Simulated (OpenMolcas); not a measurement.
# Ce²⁺ among point charges: CASSCF levels and susceptibility

How does a field of 8 point charges split the states of Ce²⁺, and what χT follows?

Program: OpenMolcas 26.06. Level of theory: state-averaged CASSCF, spin-orbit coupling by RASSI with atomic mean-field integrals. These are calculated values, not measurements, unless marked.

### Step 1. The system

- Species: Ce²⁺ (cerium, Z = 58, 56 electrons)
- Basis: ANO-RCC-VTZP [8s7p5d3f2g1h], 104 functions
- Scalar Hamiltonian: DKH2, point nucleus
- Inactive shells: 1s 2s 2p 3s 3p 3d 4s 4p 4d 5s 5p
- Active space: 2 electrons in 7 orbitals (4f)
- Some configurations of this space: 4f2
- Orbitals: optimised for the highest spin of each parity, averaged over all roots

The outer shells:

4f2
```
4f [↑ ][↑ ][  ][  ][  ][  ][  ]
```


Each step is its own input file, run in one work folder so that later steps find the files of earlier ones. Labels, J, g values, rates, χT and fits are worked out afterwards by a script from the matrices that RASSI stores.

### Step 2. GATEWAY and SEWARD: basis and integrals

Input file a.inp:

```
&GATEWAY
Coord
1

Ce 0.0 0.0 0.0
Basis=ANO-RCC-VTZP
Group=NoSym
NoMove
AngMom=0.0 0.0 0.0
AMFI
XField
8 Angstrom 0
1.818620 0.753297 1.208827 -0.250000
-0.753297 1.818620 1.208827 -0.250000
-1.818620 -0.753297 1.208827 -0.250000
0.753297 -1.818620 1.208827 -0.250000
1.818620 -0.753297 -1.208827 -0.250000
0.753297 1.818620 -1.208827 -0.250000
-1.818620 0.753297 -1.208827 -0.250000
-0.753297 -1.818620 -1.208827 -0.250000
&SEWARD
```

Run with:

```bash
$ OMP_NUM_THREADS=1 MOLCAS_MEM=2252 MOLCAS_PROJECT=a pymolcas a.inp > a.log
```

The log of the run:

```text
Basis set label: CE.ANO-RCC...8S7P5D3F2G1H.

      Electronic valence basis set:
      ------------------
      Associated Effective Charge  58.000000 au
      Associated Actual Charge     58.000000 au
      Nuclear Model: Point charge

      Shell  nPrim  nBasis  Cartesian Spherical Contaminant
         s      25       8        X
         p      22       7        X
         d      15       5                 X
         f      11       3                 X
         g       4       2                 X
         h       2       1                 X
                  Relativistic Douglas-Kroll-Hess integrals:
                    - DKH order of Hamiltonian: 2
                    - DKH order of Properties : 0
                  Atomic mean-field integrals
```

### Step 3. CASSCF: triplets, 21 roots

Input file a.inp:

```
&RASSCF
FileOrb=start.orb
Symmetry=1
Spin=3
nActEl=2 0 0
Inactive=27
Ras2=7
CIRoot=21 21 1
SDav=21
CIMx=300
Iter=120 100
PrWF=0.3
OrbListing=Nothing
MaxOrb=0
>>> COPY $Project.JobIph JOB001
```

start.orb holds the contracted functions of the basis, ordered by shell, or the orbitals of the step before.

The log of the run, cut to the lines that bear on the results:

```text
[...]
      Number of active orbitals                  7
[...]
      Spin quantum number                      1.0
[...]
      Active orbitals                            7
[...]
      Number of CSFs                            21
      Number of root(s) required                21
[...]
      Convergence after 18 iterations
[...]
      Natural orbitals and occupation numbers for root  1
      sym 1:   0.014169   0.337034   0.648797   0.000000   0.648797   0.014169   0.337034
      Natural orbitals and occupation numbers for root  2
      sym 1:   0.021704   0.607736   0.607736   0.021704   0.000000   0.370561   0.370561
      Natural orbitals and occupation numbers for root  3
      sym 1:   0.021704   0.607736   0.607736   0.370561   0.370561   0.021704  -0.000000
::    RASSCF root number  1 Total energy:  -8853.63608546
::    RASSCF root number  2 Total energy:  -8853.63601173
::    RASSCF root number  3 Total energy:  -8853.63601173
[...]
::    RASSCF root number 18 Total energy:  -8853.61226595
::    RASSCF root number 19 Total energy:  -8853.53121586
::    RASSCF root number 20 Total energy:  -8853.53121586
::    RASSCF root number 21 Total energy:  -8853.53110754
```

### Step 4. Reference wave functions, singlets, 28 roots

Input file a.inp:

```
&RASSCF
FileOrb=start.orb
Symmetry=1
Spin=1
nActEl=2 0 0
Inactive=27
Ras2=7
CIRoot=28 28 1
SDav=28
CIMx=300
Iter=120 100
PrWF=0.3
OrbListing=Nothing
MaxOrb=0
CIOnly
>>> COPY $Project.JobIph JOB002
```

Run with:

```bash
$ OMP_NUM_THREADS=1 MOLCAS_MEM=2252 MOLCAS_PROJECT=a pymolcas a.inp > a.log
```

The log of the run, cut to the lines that bear on the results:

```text
[...]
      Number of active orbitals                  7
[...]
      Spin quantum number                      0.0
[...]
      Active orbitals                            7
[...]
      Number of CSFs                            28
      Number of root(s) required                28
[...]
      Natural orbitals and occupation numbers for root  1
      sym 1:   0.452626   0.452626   0.273687   0.000000   0.273687   0.273687   0.273687
      Natural orbitals and occupation numbers for root  2
      sym 1:   0.038699   0.000000   0.814721   0.038699   0.814721   0.146579   0.146579
      Natural orbitals and occupation numbers for root  3
      sym 1:   0.146579   0.000000   0.814721   0.038699   0.814721   0.038699   0.146579
::    RASSCF root number  1 Total energy:  -8853.61080163
::    RASSCF root number  2 Total energy:  -8853.61063037
::    RASSCF root number  3 Total energy:  -8853.61063037
[...]
::    RASSCF root number 25 Total energy:  -8853.53860330
::    RASSCF root number 26 Total energy:  -8853.53814180
::    RASSCF root number 27 Total energy:  -8853.53814180
::    RASSCF root number 28 Total energy:  -8853.40132064
```

CIOnly: the orbitals of an earlier block are kept, and only the CI is solved.

### Step 5. State interaction with spin-orbit coupling

Input file a.inp:

```
&RASSI
NrOfJobIphs=2 21 27
1 2 3 4 5 6 7 8 9 10 11 12 13 14 15 16 17 18 19 20 21
1 2 3 4 5 6 7 8 9 10 11 12 13 14 15 16 17 18 19 20 21 22 23 24 25 26 27
IphNames
JOB001
JOB002
EJob
SpinOrbit
DIPRint=1.0
SOCoupling=1000.0
Subsets=2
Property=9
'ANGMOM' 1 'ANGMOM' 2 'ANGMOM' 3 'MLTPL  1' 1 'MLTPL  1' 2 'MLTPL  1' 3
'AMFI' 1 'AMFI' 2 'AMFI' 3
SOProperty=3
'ANGMOM' 1 'ANGMOM' 2 'ANGMOM' 3
```

The log of the run, cut to the lines that bear on the results:

```text
SPIN-FREE ENERGIES:
  (Shifted by EMIN (a.u.) =      -8853.6360854608)
 SF State       Relative EMIN(au)   Rel lowest level(eV)    D:o, cm**(-1)      L_eff
     1             0.0000000000        0.0000000000              0.0000         5.0
     2             0.0000737352        0.0020064378             16.1830         5.0
     3             0.0000737352        0.0020064378             16.1830         5.0
     4             0.0001882739        0.0051231929             41.3213         4.9
     5             0.0001882739        0.0051231929             41.3213         4.9
     6             0.0002288671        0.0062277900             50.2305         4.9
     7             0.0002288671        0.0062277900             50.2305         4.9
     8             0.0002934774        0.0079859277             64.4109         5.0
     9             0.0003083124        0.0083896083             67.6668         5.0
    10             0.0018807770        0.0511785495            412.7828         4.9
[...]
Eigenvalues of complex Hamiltonian:
   -----------------------------------
  (Shifted by EMIN (a.u.) =      -8853.6360854608)
 SO State       Relative EMIN(au)   Rel lowest level(eV)    D:o, cm**(-1)     J-value
     1            -0.0087308769        0.0000000000              0.0000         4.0
     2            -0.0086802837        0.0013767130             11.1039         3.8
     3            -0.0086802837        0.0013767130             11.1039         3.8
     4            -0.0086125882        0.0032188011             25.9614         3.5
     5            -0.0086125882        0.0032187993             25.9614         3.5
     6            -0.0085335740        0.0053688861             43.3030         2.8
     7            -0.0085335740        0.0053688861             43.3030         2.8
     8            -0.0072648280        0.0398932247            321.7606         1.6
     9            -0.0071986329        0.0416944849            336.2887         1.6
    10            -0.0012343747        0.2039902167           1645.2921         4.9
    11            -0.0012343747        0.2039902168           1645.2921         4.9
[...]
```

These steps: 15 s of run time, 1 thread, shared host.

Spin-free states:

| state | degeneracy | E (cm-1) | free-ion L (%) |
| --- | --- | --- | --- |
| triplet | 1 | 0 | H (100) |
| triplet | 2 | 16 | H (100) |
| triplet | 2 | 41 | H (100) |
| triplet | 2 | 50 | H (100) |
| triplet | 1 | 64 | H (100) |
| triplet | 1 | 68 | H (100) |
| triplet | 2 | 413 | H (100) |
| triplet | 2 | 4956 | F (100) |
| triplet | 2 | 4986 | F (100) |
| triplet | 2 | 5029 | F (100) |
| triplet | 1 | 5228 | F (100) |
| singlet | 1 | 5549 | G (100) |
| singlet | 2 | 5587 | G (100) |
| singlet | 1 | 5620 | G (100) |
| singlet | 2 | 5669 | G (100) |
| singlet | 2 | 5704 | G (100) |
| singlet | 1 | 5974 | G (100) |
| singlet | 1 | 17397 | D (100) |
| singlet | 2 | 17435 | D (100) |
| singlet | 2 | 17860 | D (100) |
| singlet | 1 | 20991 | I (100) |
| singlet | 2 | 20998 | I (100) |
| singlet | 2 | 21029 | I (100) |
| singlet | 2 | 21118 | I (100) |

With spin-orbit coupling:

| E (cm-1) | Degeneracy | 2S+1 | J | abs mJ (%) | g |
| --- | --- | --- | --- | --- | --- |
| 0.0 | 1 | 3 | 3.96 | 0 (100) |  |
| 11.1 | 2 | 3 | 3.95 | 1 (100) | 0.00 0.00 1.58 |
| 26.0 | 2 | 3 | 3.95 | 2 (100) | 0.00 0.00 3.15 |
| 43.3 | 2 | 3 | 3.95 | 3 (100) | 0.00 0.00 4.75 |
| 321.8 | 1 | 3 | 3.93 | 4 (100) |  |
| 336.3 | 1 | 3 | 3.93 | 4 (100) |  |
| 1645 | 2 | 3 | 4.96 | 1 (100) | 0.00 0.00 2.00 |
| 1645 | 1 | 3 | 4.96 | 0 (100) |  |
| 1652 | 2 | 3 | 4.95 | 2 (100) | 0.00 0.00 4.05 |
| 1667 | 2 | 3 | 4.95 | 3 (100) | 0.00 0.00 6.07 |
| 1737 | 1 | 3 | 4.94 | 4 (100) |  |
| 1770 | 1 | 3 | 4.93 | 4 (100) |  |
| 1962 | 2 | 3 | 4.92 | 5 (100) | 0.00 0.00 10.25 |
| 3379 | 1 | 3 | 5.95 | 0 (100) |  |
| 3385 | 2 | 3 | 5.95 | 1 (100) | 0.00 0.00 2.25 |
| 3397 | 2 | 3 | 5.95 | 2 (100) | 0.00 0.00 4.54 |
| 3409 | 2 | 3 | 5.95 | 3 (99) | 0.00 0.00 6.72 |
| 3422 | 1 | 3 | 5.95 | 4 (100) |  |
| 3435 | 1 | 3 | 5.95 | 4 (100) |  |
| 3504 | 2 | 3 | 5.94 | 5 (99) | 0.00 0.00 11.26 |
| 3760 | 2 | 3 | 5.90 | 6 (100) | 0.00 0.00 13.77 |
| 5590 | 2 | 3 | 1.98 | 2 (100) | 0.00 0.00 2.63 |
| 5592 | 2 | 3 | 1.98 | 1 (100) | 0.00 0.00 1.12 |
| 5666 | 1 | 3 | 1.98 | 0 (100) |  |

Principal g values are given for doublets only; a zero marks a field direction without first-order Zeeman splitting.

Powder χT (cm³ K/mol): 0.39 at 2 K, 0.90 at 5 K, 1.29 at 10 K, 1.47 at 20 K, 1.53 at 50 K, 1.54 at 100 K, 1.56 at 150 K, 1.57 at 200 K, 1.58 at 250 K, 1.59 at 300 K.

Stevens parameters of the J = 4 multiplet, 336 cm⁻¹ wide (cm⁻¹): B20 = 6.580e+00, B40 = 5.846e-02, B60 = 9.317e-04.

### Step 6. Results

```
                                            quantity                                value
                                              method                               CASSCF
                              spin-free ground state  triplet, 1-fold in its orbital part
first state of the same spin within the active space                 triplet at 16.2 cm⁻¹
                                        lowest level                               1-fold
                                          next level                            11.1 cm⁻¹
                                         χT at 300 K                       1.59 cm³ K/mol
                           effective moment at 300 K                              3.57 μB
```

**Reading.** The spin-free ground state (triplet) comes to 100 % from free-ion H terms and keeps the highest spin of the shell. The singlets rest on orbitals optimised for another spin in at least one step, which raises them against the optimised states. Not all states of the active space went into the spin-orbit step. This is an electrostatic model: the charges have no orbitals.

Run time: the OpenMolcas run behind this took 15 s (wall time) on one thread (processor not recorded).
